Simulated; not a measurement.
# C₂H₆O₃W: one molecule under many settings, part 2 of 2

Gaussian basis; the settings change from run to run. The steps go on from the part before.

## (6) B2PLYP/def2-SVP

This run has unrestricted orbitals, coordinates scaled by 0.96.

in.yaml

```yaml
crystal:
  periodic: [false, false, false]
  atoms:
    - {symbol: C, position_ang: [-0.622755, -0.683362, 2.094481]}
    - {symbol: O, position_ang: [0.070324, -0.295380, 1.004163]}
    - {symbol: W, position_ang: [0.149584, 0.862832, -0.347360]}
    - {symbol: C, position_ang: [0.622344, -0.142926, -2.044523]}
    - {symbol: O, position_ang: [1.327132, 1.987773, -0.159683]}
    - {symbol: O, position_ang: [-1.275381, 1.608693, -0.655042]}
    - {symbol: H, position_ang: [-1.641501, -0.454720, 1.991389]}
    - {symbol: H, position_ang: [-0.510513, -1.719240, 2.209242]}
    - {symbol: H, position_ang: [-0.240484, -0.203136, 2.944885]}
    - {symbol: H, position_ang: [0.684496, 0.519253, -2.855146]}
    - {symbol: H, position_ang: [-0.114313, -0.861109, -2.253596]}
    - {symbol: H, position_ang: [1.551068, -0.618667, -1.928811]}
basis:
  gaussian: {orbitals: def2-SVP}
magnetization: {spin_polarized: true, initial_magnetization: 0}
hamiltonian: {xc: {name: B2PLYP}}
output: {forces: true}
```

On the command line:

```sh
$ dft run in.yaml --threads 4 --pin off --events-out ev --progress --plain --max-ram 11315MiB
```

What it wrote, shortened:

```text
Functional definition: B2PLYP
  name "B2PLYP"
  cite "Grimme, J. Chem. Phys. 124, 034108 (2006) doi:10.1063/1.2148954"
  cite "Becke, Phys. Rev. A 38, 3098 (1988) doi:10.1103/PhysRevA.38.3098"
  cite "Lee, Yang & Parr, Phys. Rev. B 37, 785 (1988) doi:10.1103/PhysRevB.37.785"
[...]
1294 factors; integrals over basis functions are off by at most 1.4e-3 eV
[...]
mean field -10111.79848603 eV, -371.6017403386 hartree, gradient 2.7e-6 eV, S^2 0.000000; 0 other end points of the search recorded, 0 dependent functions left out
5 core orbitals not correlated: weight in the atoms' cores, before any rotation towards them, 1.000 or more for the frozen orbitals, at most 0.000 for the correlated occupied ones
reference -10111.79868810 eV, -371.6017477644 hartree; 23, 23 occupied and 104, 104 virtual orbitals, 1294 factors
second order -41.59545838 eV of doubles, -0.00000000 eV of singles
[...]
Atom 2 at     0.149584     0.862832    -0.347360 Å, force     0.974167    -3.924046    -1.152304 eV/Å
Atom 3 at     0.622344    -0.142926    -2.044523 Å, force     0.003160     0.010814    -0.029077 eV/Å
Atom 4 at     1.327132     1.987773    -0.159683 Å, force     4.665728     4.643019     0.766458 eV/Å
Atom 5 at    -1.275381     1.608693    -0.655042 Å, force    -5.780177     3.146359    -1.205041 eV/Å
Atom 6 at    -1.641501    -0.454720     1.991389 Å, force    -2.042185     0.387116    -0.072344 eV/Å
Atom 7 at    -0.510513    -1.719240     2.209242 Å, force     0.099468    -2.038631     0.401058 eV/Å
Atom 8 at    -0.240484    -0.203136     2.944885 Å, force     0.634251     0.855644     1.785821 eV/Å
Atom 9 at     0.684496     0.519253    -2.855146 Å, force     0.136927     1.223757    -1.615542 eV/Å
Atom 10 at    -0.114313    -0.861109    -2.253596 Å, force    -1.383496    -1.381719    -0.439810 eV/Å
Atom 11 at     1.551068    -0.618667    -1.928811 Å, force     1.767681    -0.923255     0.177227 eV/Å
Dipole moment:    -0.105660    -0.740785     0.290233 e Å
```

Wall time 4.5 s (4 threads of AMD EPYC 9R45, shared host); peak memory 0.87 GiB.

Largest force 6.690 eV/Å, dipole 3.86 D, ⟨S²⟩ 0.000.

## (7) PBE-QIDH/def2-SVPD

Options: charge +1, multiplicity 2, atoms shaken by 0.15 Å.

in.yaml

```yaml
crystal:
  periodic: [false, false, false]
  atoms:
    - {symbol: C, position_ang: [-0.820903, -0.679332, 1.905400]}
    - {symbol: O, position_ang: [-0.015075, -0.428437, 1.032328]}
    - {symbol: W, position_ang: [0.194754, 0.961172, -0.501317]}
    - {symbol: C, position_ang: [0.624517, -0.045200, -2.200410]}
    - {symbol: O, position_ang: [1.504695, 1.980938, -0.246119]}
    - {symbol: O, position_ang: [-1.198897, 1.602043, -0.778193]}
    - {symbol: H, position_ang: [-1.701947, -0.680263, 2.178277]}
    - {symbol: H, position_ang: [-0.440318, -2.053168, 2.384554]}
    - {symbol: H, position_ang: [-0.040529, -0.031137, 3.327963]}
    - {symbol: H, position_ang: [0.484515, 0.581730, -2.874349]}
    - {symbol: H, position_ang: [0.051641, -0.753793, -2.346157]}
    - {symbol: H, position_ang: [1.610472, -0.456719, -1.862741]}
basis:
  gaussian: {orbitals: def2-SVPD}
total_charge: 1
magnetization: {spin_polarized: true, initial_magnetization: 1}
hamiltonian: {xc: {name: PBE-QIDH}}
output: {forces: true}
```

The command is unchanged.

What it wrote, shortened:

```text
Functional definition: PBE-QIDH
  name "PBE-QIDH"
  cite "Brémond, Sancho-García, Pérez-Jiménez & Adamo, J. Chem. Phys. 141, 031101 (2014) doi:10.1063/1.4890314"
  cite "Perdew, Burke & Ernzerhof, Phys. Rev. Lett. 77, 3865 (1996) doi:10.1103/PhysRevLett.77.3865"
[...]
1864 factors; integrals over basis functions are off by at most 7.9e-4 eV
[...]
mean field -10089.50737084 eV, -370.7825569646 hartree, gradient 3.7e-6 eV, S^2 0.790215; 2 other end points of the search recorded, 0 dependent functions left out
5 core orbitals not correlated: weight in the atoms' cores, before any rotation towards them, 1.000 or more for the frozen orbitals, at most 0.000 for the correlated occupied ones
reference -10089.50739084 eV, -370.7825576996 hartree; 23, 22 occupied and 164, 165 virtual orbitals, 1864 factors
second order -39.70539348 eV of doubles, -0.00000000 eV of singles
[...]
Atom 2 at     0.194754     0.961172    -0.501317 Å, force     8.628076    -8.611449     3.557746 eV/Å
Atom 3 at     0.624517    -0.045200    -2.200410 Å, force     7.303160     0.688662     8.363332 eV/Å
Atom 4 at     1.504695     1.980938    -0.246119 Å, force     0.902561     2.411873    -0.034047 eV/Å
Atom 5 at    -1.198897     1.602043    -0.778193 Å, force   -10.251999     6.391927    -2.166696 eV/Å
Atom 6 at    -1.701947    -0.680263     2.178277 Å, force   -10.244499     2.155371     1.869361 eV/Å
Atom 7 at    -0.440318    -2.053168     2.384554 Å, force    -0.980904     3.962697    -0.598308 eV/Å
Atom 8 at    -0.040529    -0.031137     3.327963 Å, force    -0.654683    -0.650602    -0.818242 eV/Å
Atom 9 at     0.484515     0.581730    -2.874349 Å, force     0.042226     6.054438    -7.289732 eV/Å
Atom 10 at     0.051641    -0.753793    -2.346157 Å, force    -6.486529    -7.748173    -1.341174 eV/Å
Atom 11 at     1.610472    -0.456719    -1.862741 Å, force    -0.139879     0.664469    -1.283612 eV/Å
Dipole moment:    -0.528405    -1.274074     1.238746 e Å
```

Wall time 14 s (4 threads of AMD EPYC 9R45, shared host); peak memory 1.2 GiB.

Largest force 14.177 eV/Å, ⟨S²⟩ 0.790.

## (8) wB97X-V/def2-SVP

This run has charge +1, multiplicity 2, a grid of angular degree 11.

in.yaml

```yaml
crystal:
  periodic: [false, false, false]
  atoms:
    - {symbol: C, position_ang: [-0.648703, -0.711836, 2.181751]}
    - {symbol: O, position_ang: [0.073254, -0.307688, 1.046003]}
    - {symbol: W, position_ang: [0.155817, 0.898784, -0.361834]}
    - {symbol: C, position_ang: [0.648275, -0.148882, -2.129711]}
    - {symbol: O, position_ang: [1.382429, 2.070596, -0.166336]}
    - {symbol: O, position_ang: [-1.328521, 1.675721, -0.682335]}
    - {symbol: H, position_ang: [-1.709896, -0.473667, 2.074364]}
    - {symbol: H, position_ang: [-0.531785, -1.790875, 2.301294]}
    - {symbol: H, position_ang: [-0.250505, -0.211600, 3.067589]}
    - {symbol: H, position_ang: [0.713017, 0.540888, -2.974110]}
    - {symbol: H, position_ang: [-0.119076, -0.896989, -2.347496]}
    - {symbol: H, position_ang: [1.615695, -0.644444, -2.009179]}
basis:
  gaussian: {orbitals: def2-SVP, final_grid: {core_spheres: 5, valence_spheres: 4, degree: 11}}
total_charge: 1
magnetization: {spin_polarized: true, initial_magnetization: 1}
hamiltonian: {xc: {name: wB97X-V}}
```

Same command.

What it wrote, shortened:

```text
Functional definition: wB97X-V
  name "wB97X-V"
  cite "Mardirossian & Head-Gordon, Phys. Chem. Chem. Phys. 16, 9904 (2014) doi:10.1039/C3CP54374A"
  cite "Becke, J. Chem. Phys. 107, 8554 (1997) doi:10.1063/1.475007"
  cite "Vydrov & Van Voorhis, J. Chem. Phys. 133, 244103 (2010) doi:10.1063/1.3521275"
[...]
      + integral(e_c_pw_opposite_spin*poly(b97_u_opposite, cos0, cos1)) + vv10(b, c)
1415 factors; their error is unknown
319 factors; integrals over basis functions are off by at most 4.6e-5 eV
[...]
mean field -10121.33889405 eV, -371.9523438665 hartree, gradient 1.2e-5 eV, S^2 0.806777; 6 other end points of the search recorded, 0 dependent functions left out
reference -10121.33889109 eV, -371.9523437577 hartree; 28, 27 occupied and 104, 105 virtual orbitals, 1415 factors
Total energy: -10121.33889109 eV, -371.9523437577 hartree
```

Run time: 8 s. Hardware: 4 threads of AMD EPYC 9R45, shared host; peak memory 0.74 GiB.

⟨S²⟩ 0.807.

## (9) B3LYP/def2-mTZVP

Options: D3(BJ) dispersion.

in.yaml, as its differences from that of step 8:

```diff
@@ -16,5 +16,4 @@
 basis:
-  gaussian: {orbitals: def2-SVP, final_grid: {core_spheres: 5, valence_spheres: 4, degree: 11}}
-total_charge: 1
-magnetization: {spin_polarized: true, initial_magnetization: 1}
-hamiltonian: {xc: {name: wB97X-V}}
+  gaussian: {orbitals: def2-mTZVP}
+hamiltonian: {xc: {name: B3LYP}, dispersion: d3bj}
+output: {forces: true}
```

Same command.

What it wrote, shortened:

```text
Functional definition: B3LYP
  name "B3LYP"
  cite "Stephens, Devlin, Chabalowski & Frisch, J. Phys. Chem. 98, 11623 (1994) doi:10.1021/j100096a001"
  cite "Becke, Phys. Rev. A 38, 3098 (1988) doi:10.1103/PhysRevA.38.3098"
  cite "Lee, Yang & Parr, Phys. Rev. B 37, 785 (1988) doi:10.1103/PhysRevB.37.785"
  cite "Vosko, Wilk & Nusair, Can. J. Phys. 58, 1200 (1980) doi:10.1139/p80-159"
[...]
1468 factors; their error is unknown
[...]
mean field -10145.89709401 eV, -372.8548410687 hartree, gradient 6.0e-5 eV, S^2 0.000000; 0 other end points of the search recorded, 0 dependent functions left out
[...]
reference -10145.89740456 eV, -372.8548524814 hartree; 28, 28 occupied and 136, 136 virtual orbitals, 1468 factors
Total energy: -10146.36831835 eV, -372.8721582438 hartree
Atom 0 at    -0.648703    -0.711836     2.181751 Å, force    -0.241569    -0.123238     0.371396 eV/Å
[...]
Atom 2 at     0.155817     0.898784    -0.361834 Å, force     0.072426    -0.567273    -0.114562 eV/Å
Atom 3 at     0.648275    -0.148882    -2.129711 Å, force     0.065689    -0.125031    -0.251091 eV/Å
Atom 4 at     1.382429     2.070596    -0.166336 Å, force     0.727987     0.721635     0.099967 eV/Å
Atom 5 at    -1.328521     1.675721    -0.682335 Å, force    -0.873895     0.487875    -0.201097 eV/Å
Atom 6 at    -1.709896    -0.473667     2.074364 Å, force     0.033114    -0.011449     0.012396 eV/Å
Atom 7 at    -0.531785    -1.790875     2.301294 Å, force    -0.011559     0.041267     0.005419 eV/Å
Atom 8 at    -0.250505    -0.211600     3.067589 Å, force    -0.028110    -0.025514    -0.023124 eV/Å
Atom 9 at     0.713017     0.540888    -2.974110 Å, force     0.010099    -0.066521     0.001738 eV/Å
Atom 10 at    -0.119076    -0.896989    -2.347496 Å, force     0.049196     0.015315    -0.027960 eV/Å
Atom 11 at     1.615695    -0.644444    -2.009179 Å, force    -0.036689     0.003301    -0.044891 eV/Å
Dipole moment:    -0.099417    -0.823901     0.287103 e Å
```

Wall time 1.2 s (4 threads of AMD EPYC 9R45, shared host).

Largest force 1.030 eV/Å, dipole 4.22 D.

## (10) The runs in one table

| level | charge | multiplicity | geometry | functions | energy (eV) | time |
| --- | --- | --- | --- | --- | --- | --- |
| PBE-QIDH/def2-mTZVP | 0 | 1 | shaken | 164 | -10123.691 | 3.2 s |
| wB97X-V/def2-TZVPD | 0 | 1 | relaxed | 291 | -10142.599 | 29 s |
| wB97M-V/def2-SVPD | 0 | 1 | shaken | 192 | -10125.473 | 22 s |
| CCSD/def2-SVP | 0 | 1 | relaxed | 132 | -10102.418 | 31 s |
| B2PLYP/def2-SVP | 0 | 1 | scaled | 132 | -10123.029 | 4.5 s |
| PBE-QIDH/def2-SVPD | 1 | 2 | shaken | 192 | -10102.743 | 14 s |
| wB97X-V/def2-SVP | 1 | 2 | relaxed | 132 | -10121.339 | 8 s |
| B3LYP/def2-mTZVP | 0 | 1 | relaxed | 164 | -10146.368 | 1.2 s |

## (11) Outcome

The summary covers parts 1 to 2.

```
                                         quantity                    value
                                             runs                        8
                                         quickest  B3LYP/def2-mTZVP, 1.2 s
                                          slowest      CCSD/def2-SVP, 31 s
spread of total energies, same state and geometry                  44.0 eV
```

Run time spans a factor of 25, from B3LYP/def2-mTZVP to CCSD/def2-SVP. The jobs differ in tasks and options as well as level. The totals spread over 44 eV; they can't be compared across methods or bases. At the PBE0-D4/def2-TZVP geometry and in the same state, the sound runs without point charges leave forces up to 1.03 eV/Å (B3LYP/def2-mTZVP), against 36.4 eV/Å where the atoms were moved.
